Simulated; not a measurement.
# YNi2B2C (I4/mmm): the equilibrium volume, part 2 of 3

Aim: the volume at which the pressure of YNi2B2C (I4/mmm) vanishes.

DFT r²SCAN, scalar-relativistic, plane waves, PAW (the target; the first runs use scalar-relativistic PBE). Earlier steps stand in the parts before.

## 3. First run at r²SCAN

File input.yaml:

```yaml
crystal:
  lattice:
    - [-1.7708225528, 1.7708225528, 5.2077072419]
    - [1.7708225528, -1.7708225528, 5.2077072419]
    - [1.7708225528, 1.7708225528, -5.2077072419]
  atoms:
    - { symbol: B, position: [0.1436822115, 0.1436822115, 0.0] }
    - { symbol: B, position: [0.8563177885, 0.8563177885, 0.0] }
    - { symbol: C, position: [0.0, 0.0, 0.0] }
    - { symbol: Ni, position: [0.75, 0.25, 0.5], spin: 0.8 }
    - { symbol: Ni, position: [0.25, 0.75, 0.5], spin: 0.8 }
    - { symbol: "Y", position: [0.5, 0.5, 0.0] }
basis:
  ecutwfc: 500
  ecutrho_ratio: 4
kpoints:
  mp_grid: { grid: [12, 12, 12] }
hamiltonian:
  xc: r2scan
scf:
  occupations: { method: gaussian, width: 0.05 }
output:
  forces: true
  stress: true
  eigenvalues: true
  populations: true
magnetization:
  spin_polarized: true
relax:
  f_tol: 0.02
  max_steps: 40
  cell: { stress_tol: 0.2, fix: [volume] }
```

The run is started by

```
dft run input.yaml --threads 4 --pin off --max-ram 7168MiB --backend cpu --events-out ev --progress --plain --runs-dir out
```

Output:

```text
Warning: RAYON_NUM_THREADS=4 ignored (pool sized by the plan → 4); use --threads N
basis.fft_grid_basis auto: the FFT boxes are laid along the combinations [[1, 0, 1], [0, 1, 1], [0, 0, 1]] of the cell's own vectors, 3.542, 3.542 and 5.779 Å long. The dense box has 27×27×45 points. Along the cell's own vectors, as sized, it would have 45×45×45, 2.78 times as many. Of the 16 symmetry operations that the crystal satisfies within crystal.symmetry.tolerance (time reversal apart; of a slab, those that keep its plane) the dense box along the cell's own vectors carries 16, and the one as laid loses 12 of those. basis.fft_grid_basis: typed keeps the cell's own vectors: state it where this run's energies or levels are differenced outside the engine with another run's, or held beside a run that keeps those vectors.
Engine: dft, aarch64-unknown-linux-gnu
Pseudopotentials: kind: paw
Pseudopotential: B, paw, valence charge 3, recommended cutoff 500 eV (meta_gga), B.paw
Pseudopotential: C, paw, valence charge 4, recommended cutoff 500 eV (meta_gga), C.paw
Pseudopotential: Ni, paw, valence charge 18, recommended cutoff 500 eV (meta_gga), Ni.paw
Pseudopotential: Y, paw, valence charge 11, recommended cutoff 500 eV (meta_gga), Y.paw
Functional definition: r2SCAN
  parameter k0 = 0.174
  parameter k1 = 0.065
  parameter a1 = 4.9479
  exchange = r2scan_x(k0 = k0, k1 = k1, a1 = a1)
  correlation = r2scan_c
Crystal: 6 atoms, lattice volume = 65.322 Å³
Basis set: ecut = 500 eV, 1655 PW (Γ), FFT grids on a1+a3, a2+a3, a3, exchange–correlation on 108×108×180 points (64 copies of the dense FFT grid, shifted against one another)
Bands: 36, of which v1, the nominal top of the filled ones, is band 29 counted from 1 (28 counted from 0)
Symmetry: 16 space group operations
Space group: I4/mmm (ITA 139), of the structure as read, at distance tolerance 4.0e-5 Å
Magnetic group: BNS 139.531 (UNI 1191), of the structure as read, at distance tolerance 4.0e-5 Å
k-points: 163 of 1728
Non-local potential: B, projectors of the file, l = 0: 2, l = 1: 2, l = 2: 1
Non-local potential: C, projectors of the file, l = 0: 2, l = 1: 2, l = 2: 1
Non-local potential: Ni, projectors of the file, l = 0: 3, l = 1: 2, l = 2: 3, l = 3: 1
Non-local potential: Y, projectors of the file, l = 0: 3, l = 1: 2, l = 2: 2, l = 3: 1
PAW form: soft (Blöchl's): semilocal exchange-correlation on the pseudo side does not see the compensation charge
PAW frozen core: B, regenerated for the run's functional (the file was generated under x = pbe(κ = 0.804, μ = 0.2195149727645171), c = pbe(β = 0.06672455060314922))
PAW frozen core: C, regenerated for the run's functional (the file was generated under x = pbe(κ = 0.804, μ = 0.2195149727645171), c = pbe(β = 0.06672455060314922))
PAW frozen core: Ni, regenerated for the run's functional (the file was generated under x = pbe(κ = 0.804, μ = 0.2195149727645171), c = pbe(β = 0.06672455060314922))
PAW frozen core: Y, regenerated for the run's functional (the file was generated under x = pbe(κ = 0.804, μ = 0.2195149727645171), c = pbe(β = 0.06672455060314922))
PAW one-centre angular grid: B, 302 points (default); XC on 160 Gauss nodes
PAW one-centre angular grid: C, 302 points (default); XC on 239 of its mesh's 2573 points in the sphere
PAW one-centre angular grid: Ni, 590 points (default); XC on 160 Gauss nodes
PAW one-centre angular grid: Y, 590 points (default); XC on 160 Gauss nodes
Initial density: superposition of atomic densities (chi_scale 0.1, normalization cell, long waves kept (reshape's long-wave potential 0.01 eV rms))
Starting moments: Σ|m| = 1.6 μB on 2 of 6 sites
Initial wavefunctions: pseudopotential atomic-orbital guess
Functional: x = r2scan, c = r2scan; τ floored in thin density (d = 2e-4 eV/Å³)
SCF iter   1: F=—  HF=-16119.992625 eV  |F-HF|=—  |Δ(HF+E_count)|=         —  Δρ=8.57e-2 (↑8.57e-2 ↓7.74e-2)  dr2=1.76e1  dr2_τ=2.59e-1  dr2_m=3.34e-2  M=1.128 μB ∫|m|=1.461 μB  β_m=1.00  ethr=3.10e-3  ⟨swp⟩=6.0  Hψ=44136  notcnv=0  defer=4
Mixer restart at iter 1: flushing history
preconditioner: auto → Kerker (q_TF=auto, 2.667 Å⁻¹)  [metal: Δε(μ)=0.001 eV  Ē_g=10.975 eV  σ=0.050 eV  W_gap=0.01  n_scr=24 (ndim 8)  ℏωp=28.7 eV  f_vac=0.000  D(μ)=3.16/eV (n_scr^D=32)]
spin=Collinear: Kerker preconditioning applied to the charge; magnetization (m = ρ↑ − ρ↓) channel mixes plain (no charge-response kernel on spin).
SCF iter   2: F=—  HF=-16115.841371 eV  |F-HF|=—  |Δ(HF+E_count)|=    4.15e0  Δρ=3.34e-2 (↑2.68e-2 ↓3.34e-2)  dr2=2.42e0  dr2_τ=2.14e-2  dr2_m=2.88e-2  M=0.897 μB ∫|m|=1.347 μB  β_m=1.00  ethr=3.10e-3  ⟨swp⟩=3.0  Hψ=26447  notcnv=0  defer=729  κ⁻¹=1.0e0(r=1)
SCF iter   3: F=—  HF=-16116.485079 eV  |F-HF|=—  |Δ(HF+E_count)|=   6.44e-1  Δρ=2.24e-2 (↑1.85e-2 ↓2.24e-2)  dr2=1.14e0  dr2_τ=5.49e-3  dr2_m=9.40e-3  M=0.828 μB ∫|m|=1.260 μB  β_m=0.84  ethr=3.10e-3  ⟨swp⟩=3.0  Hψ=19760  notcnv=0  defer=722  κ⁻¹=2.0e-2(r=2)
SCF iter   4: F=—  HF=-16117.913006 eV  |F-HF|=—  |Δ(HF+E_count)|=    1.43e0  Δρ=1.92e-2 (↑9.80e-3 ↓1.92e-2)  dr2=6.04e-1  dr2_τ=6.83e-4  dr2_m=2.03e-2  M=0.625 μB ∫|m|=0.989 μB  β_m=1.00  ethr=2.00e-3  ⟨swp⟩=3.0  Hψ=20030  notcnv=0  defer=722  κ⁻¹=1.4e-3(r=3)
SCF iter   5: F=—  HF=-16118.249239 eV  |F-HF|=—  |Δ(HF+E_count)|=   3.36e-1  Δρ=1.32e-2 (↑7.44e-3 ↓1.32e-2)  dr2=4.22e-1  dr2_τ=4.37e-4  dr2_m=7.47e-3  M=0.542 μB ∫|m|=0.835 μB  β_m=1.00  ethr=1.06e-3  ⟨swp⟩=2.2  Hψ=15287  notcnv=0  defer=690  κ⁻¹=7.3e-4(r=4)
SCF iter   6: F=—  HF=-16118.406086 eV  |F-HF|=—  |Δ(HF+E_count)|=   1.57e-1  Δρ=4.19e-3 (↑4.19e-3 ↓4.04e-3)  dr2=8.82e-2  dr2_τ=1.26e-4  dr2_m=1.21e-3  M=0.404 μB ∫|m|=0.584 μB  β_m=0.30  ethr=7.41e-4  ⟨swp⟩=2.6  Hψ=17695  notcnv=0  defer=606  κ⁻¹=1.4e-4(r=5)
SCF iter   7: F=—  HF=-16118.408605 eV  |F-HF|=—  |Δ(HF+E_count)|=         —  Δρ=9.17e-3 (↑9.17e-3 ↓4.65e-3)  dr2=5.78e-2  dr2_τ=2.64e-4  dr2_m=9.01e-3  M=0.209 μB ∫|m|=0.353 μB  β_m=0.80  ethr=1.55e-4  ⟨swp⟩=3.1  Hψ=25733  notcnv=0  defer=567
Mixer restart at iter 7: flushing history
SCF iter   8: F=—  HF=-16118.445188 eV  |F-HF|=—  |Δ(HF+E_count)|=   3.66e-2  Δρ=6.32e-3 (↑6.32e-3 ↓2.80e-3)  dr2=3.23e-2  dr2_τ=1.63e-4  dr2_m=2.68e-3  M=0.204 μB ∫|m|=0.311 μB  β_m=0.99  ethr=1.01e-4  ⟨swp⟩=2.3  Hψ=16109  notcnv=0  defer=538  κ⁻¹=1.0e0(r=1)
SCF iter   9: F=—  HF=-16118.466107 eV  |F-HF|=—  |Δ(HF+E_count)|=   2.09e-2  Δρ=1.89e-3 (↑1.52e-3 ↓1.89e-3)  dr2=7.14e-3  dr2_τ=2.03e-5  dr2_m=8.17e-5  M=0.186 μB ∫|m|=0.245 μB  β_m=1.00  ethr=5.66e-5  ⟨swp⟩=2.1  Hψ=18953  notcnv=0  defer=531  κ⁻¹=5.2e-2(r=2)
SCF iter  10: F=—  HF=-16118.469475 eV  |F-HF|=—  |Δ(HF+E_count)|=   3.37e-3  Δρ=8.31e-4 (↑8.25e-4 ↓8.31e-4)  dr2=1.12e-3  dr2_τ=7.06e-6  dr2_m=1.15e-5  M=0.170 μB ∫|m|=0.220 μB  β_m=1.00  ethr=1.25e-5  ⟨swp⟩=2.0  Hψ=17294  notcnv=0  defer=531  κ⁻¹=4.1e-2(r=3)
SCF iter  11: F=—  HF=-16118.471605 eV  |F-HF|=—  |Δ(HF+E_count)|=   2.13e-3  Δρ=6.82e-4 (↑5.11e-4 ↓6.82e-4)  dr2=3.88e-4  dr2_τ=1.66e-6  dr2_m=5.70e-5  M=0.164 μB ∫|m|=0.215 μB  β_m=1.00  ethr=1.96e-6  ⟨swp⟩=2.1  Hψ=21170  notcnv=0  defer=527  κ⁻¹=2.7e-3(r=4)
SCF iter  12: F=—  HF=-16118.472902 eV  |F-HF|=—  |Δ(HF+E_count)|=   1.30e-3  Δρ=7.51e-4 (↑1.52e-4 ↓7.51e-4)  dr2=2.98e-4  dr2_τ=7.44e-7  dr2_m=6.45e-5  M=0.147 μB ∫|m|=0.191 μB  β_m=1.00  ethr=6.81e-7  ⟨swp⟩=2.1  Hψ=22221  notcnv=0  defer=527  κ⁻¹=3.3e-4(r=5)
SCF iter  13: F=—  HF=-16118.472684 eV  |F-HF|=—  |Δ(HF+E_count)|=   2.18e-4  Δρ=2.32e-4 (↑1.03e-4 ↓2.32e-4)  dr2=1.54e-5  dr2_τ=8.81e-8  dr2_m=1.36e-5  M=0.146 μB ∫|m|=0.189 μB  β_m=1.00  ethr=5.23e-7  ⟨swp⟩=2.1  Hψ=16175  notcnv=0  defer=526  κ⁻¹=1.2e-4(r=6)
SCF iter  14: F=—  HF=-16118.473000 eV  |F-HF|=—  |Δ(HF+E_count)|=   3.16e-4  Δρ=1.92e-4 (↑1.61e-4 ↓1.92e-4)  dr2=2.24e-6  dr2_τ=4.98e-8  dr2_m=1.83e-5  M=0.137 μB ∫|m|=0.176 μB  β_m=1.00  ethr=2.70e-8  ⟨swp⟩=2.3  Hψ=21365  notcnv=0  defer=526  κ⁻¹=6.2e-5(r=7)
SCF iter  15: F=—  HF=-16118.473082 eV  |F-HF|=—  |Δ(HF+E_count)|=   8.22e-5  Δρ=1.57e-4 (↑1.33e-4 ↓1.57e-4)  dr2=1.32e-6  dr2_τ=3.85e-8  dr2_m=1.25e-5  M=0.131 μB ∫|m|=0.168 μB  β_m=1.00  ethr=3.92e-9  ⟨swp⟩=2.9  Hψ=21991  notcnv=0  defer=526  κ⁻¹=1.9e-6(r=8)
SCF iter  16: F=—  HF=-16118.473173 eV  |F-HF|=—  |Δ(HF+E_count)|=   9.01e-5  Δρ=7.77e-5 (↑7.77e-5 ↓4.53e-5)  dr2=6.24e-7  dr2_τ=5.94e-9  dr2_m=2.21e-6  M=0.120 μB ∫|m|=0.153 μB  β_m=1.00  ethr=2.31e-9  ⟨swp⟩=3.1  Hψ=24874  notcnv=0  defer=526  κ⁻¹=7.4e-7(r=8)
SCF iter  17: F=—  HF=-16118.473212 eV  |F-HF|=—  |Δ(HF+E_count)|=   3.96e-5  Δρ=7.90e-5 (↑7.70e-5 ↓7.90e-5)  dr2=4.08e-8  dr2_τ=7.99e-9  dr2_m=3.62e-6  M=0.116 μB ∫|m|=0.147 μB  β_m=1.00  ethr=1.09e-9  ⟨swp⟩=2.9  Hψ=21994  notcnv=0  defer=524  κ⁻¹=2.0e-6(r=8)
SCF iter  18: F=—  HF=-16118.473216 eV  |F-HF|=—  |Δ(HF+E_count)|=   4.30e-6  Δρ=7.78e-5 (↑7.48e-5 ↓7.78e-5)  dr2=4.18e-8  dr2_τ=7.73e-9  dr2_m=3.46e-6  M=0.115 μB ∫|m|=0.147 μB  β_m=1.00  ethr=7.16e-11  ⟨swp⟩=2.5  Hψ=21339  notcnv=0  defer=524  κ⁻¹=9.2e-8(r=8)
SCF iter  19: F=—  HF=-16118.473248 eV  |F-HF|=—  |Δ(HF+E_count)|=   3.14e-5  Δρ=5.77e-5 (↑4.52e-5 ↓5.77e-5)  dr2=8.36e-8  dr2_τ=2.78e-9  dr2_m=1.57e-6  M=0.108 μB ∫|m|=0.137 μB  β_m=1.00  ethr=7.16e-11  ⟨swp⟩=4.0  Hψ=31753  notcnv=0  defer=524  κ⁻¹=5.6e-8(r=8)
SCF iter  20: F=—  HF=-16118.473270 eV  |F-HF|=—  |Δ(HF+E_count)|=   2.17e-5  Δρ=5.51e-5 (↑4.93e-5 ↓5.51e-5)  dr2=2.04e-8  dr2_τ=3.68e-9  dr2_m=1.63e-6  M=0.103 μB ∫|m|=0.130 μB  β_m=1.00  ethr=7.16e-11  ⟨swp⟩=3.9  Hψ=31220  notcnv=0  defer=524  κ⁻¹=2.8e-7(r=8)
SCF iter  21: F=—  HF=-16118.473273 eV  |F-HF|=—  |Δ(HF+E_count)|=   3.02e-6  Δρ=5.17e-5 (↑4.76e-5 ↓5.17e-5)  dr2=1.33e-8  dr2_τ=3.32e-9  dr2_m=1.47e-6  M=0.102 μB ∫|m|=0.129 μB  β_m=1.00  ethr=3.58e-11  ⟨swp⟩=3.0  Hψ=22809  notcnv=0  defer=524  κ⁻¹=6.4e-6(r=8)
SCF iter  22: F=—  HF=-16118.473296 eV  |F-HF|=—  |Δ(HF+E_count)|=   2.32e-5  Δρ=3.98e-5 (↑2.95e-5 ↓3.98e-5)  dr2=4.46e-8  dr2_τ=2.12e-9  dr2_m=7.15e-7  M=0.090 μB ∫|m|=0.113 μB  β_m=1.00  ethr=2.34e-11  ⟨swp⟩=4.6  Hψ=35824  notcnv=0  defer=524  κ⁻¹=2.2e-6(r=8)
SCF iter  23: F=—  HF=-16118.473300 eV  |F-HF|=—  |Δ(HF+E_count)|=   3.77e-6  Δρ=3.41e-5 (↑2.65e-5 ↓3.41e-5)  dr2=2.39e-8  dr2_τ=1.60e-9  dr2_m=5.48e-7  M=0.087 μB ∫|m|=0.109 μB  β_m=1.00  ethr=2.34e-11  ⟨swp⟩=4.1  Hψ=30442  notcnv=0  defer=523  κ⁻¹=2.3e-6(r=8)
SCF iter  24: F=—  HF=-16118.473308 eV  |F-HF|=—  |Δ(HF+E_count)|=   8.12e-6  Δρ=2.63e-5 (↑2.63e-5 ↓1.91e-5)  dr2=3.14e-8  dr2_τ=1.18e-9  dr2_m=3.07e-7  M=0.075 μB ∫|m|=0.094 μB  β_m=1.00  ethr=2.34e-11  ⟨swp⟩=4.5  Hψ=35154  notcnv=0  defer=523  κ⁻¹=2.2e-5(r=8)
SCF iter  25: F=—  HF=-16118.473308 eV  |F-HF|=—  |Δ(HF+E_count)|=   3.45e-7  Δρ=2.47e-5 (↑2.47e-5 ↓1.95e-5)  dr2=1.72e-8  dr2_τ=1.15e-9  dr2_m=2.92e-7  M=0.074 μB ∫|m|=0.093 μB  β_m=1.00  ethr=2.34e-11  ⟨swp⟩=3.0  Hψ=22493  notcnv=0  defer=522  κ⁻¹=3.0e-5(r=8)
SCF iter  26: F=—  HF=-16118.473309 eV  |F-HF|=—  |Δ(HF+E_count)|=   1.39e-6  Δρ=8.90e-6 (↑8.90e-6 ↓5.91e-6)  dr2=5.08e-9  dr2_τ=1.29e-10  dr2_m=3.22e-8  M=0.068 μB ∫|m|=0.086 μB  β_m=1.00  ethr=2.34e-11  ⟨swp⟩=4.1  Hψ=32026  notcnv=0  defer=522  κ⁻¹=1.9e-5(r=8)
SCF iter  27: F=—  HF=-16118.473310 eV  |F-HF|=—  |Δ(HF+E_count)|=   3.37e-7  Δρ=6.79e-6 (↑6.79e-6 ↓5.55e-6)  dr2=9.72e-10  dr2_τ=5.03e-11  dr2_m=2.26e-8  M=0.067 μB ∫|m|=0.084 μB  β_m=1.00  ethr=8.92e-12  ⟨swp⟩=3.5  Hψ=26704  notcnv=0  defer=522  κ⁻¹=5.1e-5(r=8)
SCF iter  28: F=—  HF=-16118.473311 eV  |F-HF|=—  |Δ(HF+E_count)|=   9.59e-7  Δρ=1.04e-5 (↑1.04e-5 ↓9.70e-6)  dr2=3.21e-10  dr2_τ=2.50e-10  dr2_m=6.04e-8  M=0.062 μB ∫|m|=0.078 μB  β_m=1.00  ethr=1.71e-12  ⟨swp⟩=4.9  Hψ=39044  notcnv=0  defer=522  κ⁻¹=7.7e-5(r=8)
SCF iter  29: F=—  HF=-16118.473311 eV  |F-HF|=—  |Δ(HF+E_count)|=   3.46e-7  Δρ=8.84e-6 (↑8.84e-6 ↓8.26e-6)  dr2=3.13e-10  dr2_τ=2.06e-10  dr2_m=4.37e-8  M=0.058 μB ∫|m|=0.073 μB  β_m=1.00  ethr=1.00e-12  ⟨swp⟩=4.8  Hψ=38931  notcnv=0  defer=522  κ⁻¹=1.4e-5(r=8)
SCF iter  30: F=—  HF=-16118.473311 eV  |F-HF|=—  |Δ(HF+E_count)|=   6.08e-9  Δρ=7.39e-6 (↑7.39e-6 ↓7.03e-6)  dr2=2.71e-10  dr2_τ=1.36e-10  dr2_m=3.10e-8  M=0.058 μB ∫|m|=0.073 μB  β_m=1.00  ethr=1.00e-12  ⟨swp⟩=2.6  Hψ=21554  notcnv=0  defer=522  κ⁻¹=2.5e-5(r=8)
SCF iter  31: F=—  HF=-16118.473311 eV  |F-HF|=—  |Δ(HF+E_count)|=   2.02e-8  Δρ=2.99e-6 (↑2.99e-6 ↓2.36e-6)  dr2=2.26e-10  dr2_τ=1.15e-11  dr2_m=4.20e-9  M=0.057 μB ∫|m|=0.072 μB  β_m=1.00  ethr=1.00e-12  ⟨swp⟩=3.9  Hψ=31329  notcnv=0  defer=522  κ⁻¹=1.4e-5(r=8)
SCF iter  32: F=—  HF=-16118.473311 eV  |F-HF|=—  |Δ(HF+E_count)|=   2.14e-7  Δρ=9.96e-7 (↑9.96e-7 ↓8.23e-7)  dr2=7.39e-11  dr2_τ=1.66e-12  dr2_m=4.69e-10  M=0.053 μB ∫|m|=0.066 μB  β_m=1.00  ethr=1.00e-12  ⟨swp⟩=4.9  Hψ=40011  notcnv=0  defer=522  κ⁻¹=2.4e-6(r=8)
SCF iter  33: F=-16118.473311 eV  HF=-16118.473311 eV  |F-HF|=3.38e-9  |Δ(HF+E_count)|=   1.76e-8  Δρ=5.64e-7 (↑1.50e-7 ↓5.64e-7)  dr2=1.85e-10  dr2_τ=1.60e-12  dr2_m=5.60e-11  M=0.052 μB ∫|m|=0.066 μB  ethr=1.00e-12  ⟨swp⟩=8.5  Hψ=50981  notcnv=0
SCF 1 converged in 33 iterations: F = -16118.473311 eV  dr2 = 1.85e-10
relax step   1: F+E_penalty+E_count = -16118.47331133 eV  Δ(F+E_penalty+E_count) = +0.000e0 eV  max|allowed force component| = 1.151e-2 eV/Å  Δτ_max = 0.0000 Å  P = -2.674 GPa  Ω = 65.322 Å³  fix = [volume]  reactions: volume -2.674 GPa  (33 SCF iters, dr2 threshold 1.00e-7 eV, accepted)
[... 31 lines left out ...]
relax step   2: F+E_penalty+E_count = -16118.47362627 eV  Δ(F+E_penalty+E_count) = -3.149e-4 eV  max|allowed force component| = 3.401e-3 eV/Å  Δτ_max = 0.0013 Å  P = -2.686 GPa  Ω = 65.322 Å³  energy of the carried Pulay correction = +5.074e-6 eV  fix = [volume]  reactions: volume -2.686 GPa  (23 SCF iters, dr2 threshold 6.00e-7 eV, accepted)
[... 33 lines left out ...]
relax step   3: F+E_penalty+E_count = -16118.47361540 eV  Δ(F+E_penalty+E_count) = +1.087e-5 eV  max|allowed force component| = 3.285e-3 eV/Å  Δτ_max = 0.0000 Å  P = -2.687 GPa  Ω = 65.322 Å³  fix = [volume]  reactions: volume -2.687 GPa  stress off target by 1.97e-1 GPa on what of the cell is left free  SCF on the basis re-selected at this cell (its energy is not comparable with the rows above)  (25 SCF iters)
basis re-selected at this cell: Δ(F+E_penalty+E_count) = +1.087e-5 eV, ΔP = -0.001 GPa vs the last step (what re-selecting the basis moved, of the pressure what is left beyond the Pulay correction that the steps carried, after the strain that the cell walked since its last selection, with what the two solves' SCF thresholds leave and, on support functions, any second-order correction that the steps lacked; it is no measure of the basis error at this ecutwfc). This SCF's stress stands 1.97e-1 GPa from its target on what of the cell is left free (relax.cell.stress_tol is 2.00e-1 GPa) and its largest allowed force component is 3.28e-3 eV/Å (relax.f_tol is 2.00e-2 eV/Å): within both
SCF converged after 25 iterations
Stability not checked: this state was not tested for a lower state beside it, because the mixer in use, unlike msr1, does not test its closes by its own steps (another_mixer; see scf.mixing.algorithm and scf.lower_state_search)
Magnetization: 0.0274 μB (28.5137 up, 28.4863 down)
Absolute magnetization: 0.0342 μB (∫|ρ↑−ρ↓|, with the PAW one-centre terms)
Spin contamination: 0.0004 ħ² per cell (⟨S²⟩ above its minimum at these occupations)
Per-site moments (μB) at R_I (Å): [(0.0002515988047586423, 0.6177054350105246), (0.00025159880475873704, 0.6177054350105246), (-0.0006521028039629584, 0.6177054350105246), (0.01346448064906796, 0.8617031852702003), (0.013464480649067908, 0.8617031852702003), (0.000746498198977963, 1.0322657618592057)]
Free energy (F): -16118.473615 eV
Harris-Foulkes:  -16118.473615 eV  (|F-HF|=2.20e-10)
Internal energy: -16118.469868 eV  (E = F + TS)
E sigma→0 (E₀):  -16118.471741 eV
Entropy (-TS):   -0.003748 eV (-0.625 meV/atom)
Fermi energy:    14.374271 eV
--- Per-component energies (eV) ---
  E_band       = -775.775504
  E_kinetic    = 1060.380524
  E_local      = -10043.130089  (includes V_loc(G=0)·N_el)
  E_nonlocal   = 1375.911285
  E_hartree    = 4291.501364
  E_xc         = -438.956434
  E_vxc        = -608.860078  (∫ρ·V_xc dr)
  E_paw        = -6389.254997  (= ΣΔE_a)
  E_vpaw       = -1180.462111  (= ΣTr[D̂ρ^β])
  E_aug_tail   = 0.000453  (compensation charges beyond the density's cutoff)
  E_vtau       = 37.384166  (kinetic-family band-sum trace: ∫τ·v_τ [+ j·A + Jᵃ·Aᵃ] dr)
  E_ewald      = -5974.106226
  E_core_change = -0.815748  (= ΣΔE_core)
  E_smearing   = -0.003748  (= −TS)
  E_closure    = 0.000000  (closes the sum)
  Σ components = -16118.473615   (vs F -16118.473615, Δ=0.00e0)
--- Forces (eV/Å), atoms counted from 1 ---
  atom   1  B      0.00000000     0.00000000    -0.00328472
  atom   2  B     -0.00000000     0.00000000     0.00328472
  atom   3  C     -0.00000000    -0.00000000     0.00000000
  atom   4  Ni     0.00000000    -0.00000000    -0.00000000
  atom   5  Ni    -0.00000000     0.00000000     0.00000000
  atom   6  Y      0.00000000     0.00000000     0.00000000
  max |Σ_I F_I| component: 8.67e-19 eV/Å
--- Stress (GPa, compression-positive) ---
       -2.785322      -0.000000      -0.000000
       -0.000000      -2.785322      -0.000000
       -0.000000      -0.000000      -2.489322
  P = ⅓ Tr σ = -2.6867 GPa (-26.867 kbar)
--- Band table (eV; the first three rows and the last of 326) ---
  k-point 0 ↑: bands = ["-92.9490", "-92.9269", "-51.9410", "-51.9410", "-51.8368", "-51.8368", "-51.7985", "-51.7754", "-29.5422", "-8.9666", "-8.8188", "-8.8188", "-0.2114", "5.0228", "5.0232", "8.8650", "9.8735", "9.8735", "10.6543", "11.5395", "11.9069", "11.9069", "12.4239", "13.0361", "13.0361", "13.0746", "13.5981", "13.5981", "13.7978", "14.0715", "14.6508", "18.3737", "18.4368", "20.2087", "20.2919", "20.2919"]
[... 3 lines left out ...]
--- Relaxed structure (2 steps of the walk, 2 accepted, 1 SCFs on fresh bases) ---
  F+E_penalty+E_count = -16118.47361540 eV   max|allowed force component| = 3.285e-3 eV/Å   (the final SCF, on the basis selected at the relaxed cell)
  cell:  # Å, volume = 65.3216 Å³
    - [-1.769508170175375, 1.769508170175375, 5.215446637756991]
    - [1.769508170175375, -1.769508170175375, 5.215446637756991]
    - [1.769508170175375, 1.769508170175375, -5.215446637756991]
  atoms:
    - { symbol: B, position: [0.14356083239322065, 0.14356083239322065, -6.797441185390026e-36] }
    - { symbol: B, position: [0.8564391676067793, 0.8564391676067793, -5.098080889042518e-36] }
    - { symbol: C, position: [-1.557746938318548e-36, 1.1753908716403587e-35, 1.0196161778085039e-35] }
    - { symbol: Ni, position: [0.75, 0.25000000000000006, 0.5] }
    - { symbol: Ni, position: [0.25000000000000006, 0.75, 0.5] }
    - { symbol: Y, position: [0.5, 0.5, 1.699360296347507e-36] }
--- Löwdin populations: 6 sites ---
  site symbol       q [e]    m [muB]
     0      B      3.6414     0.0011
     1      B      3.6414     0.0011
     2      C      4.4892    -0.0016
     3     Ni     17.3472     0.0125
     4     Ni     17.3472     0.0125
     5      Y     10.2223     0.0025
  spilling = 0.005462 (of n_electrons = 57.000000)
```

Run time: 4.3 min. Hardware: 4 threads of Arm Neoverse V1, shared host; peak memory 1.1 GiB.

How the relaxation went:

| step | energy from step 1 (meV/atom) | largest force component (eV/Å) | pressure (GPa) | volume (Å³/atom) |
| --- | --- | --- | --- | --- |
| 1 | 0.0 | 0.012 | -2.67 | 10.887 |
| 2 | -0.1 | 0.003 | -2.69 | 10.887 |
| 3 | -0.1 | 0.003 | -2.69 | 10.887 |

Step 1 is the start. Step 3 repeats the geometry before it on a plane-wave basis chosen anew for the final cell, which leaves the energy as it was. The run keeps the 16 symmetry operations that it found, so it can't reach a distortion that breaks them.

Read off: volume 10.887 Å³/atom, pressure -2.69 GPa, a metal on this mesh, no moment left.

[end of part 2 of 3]
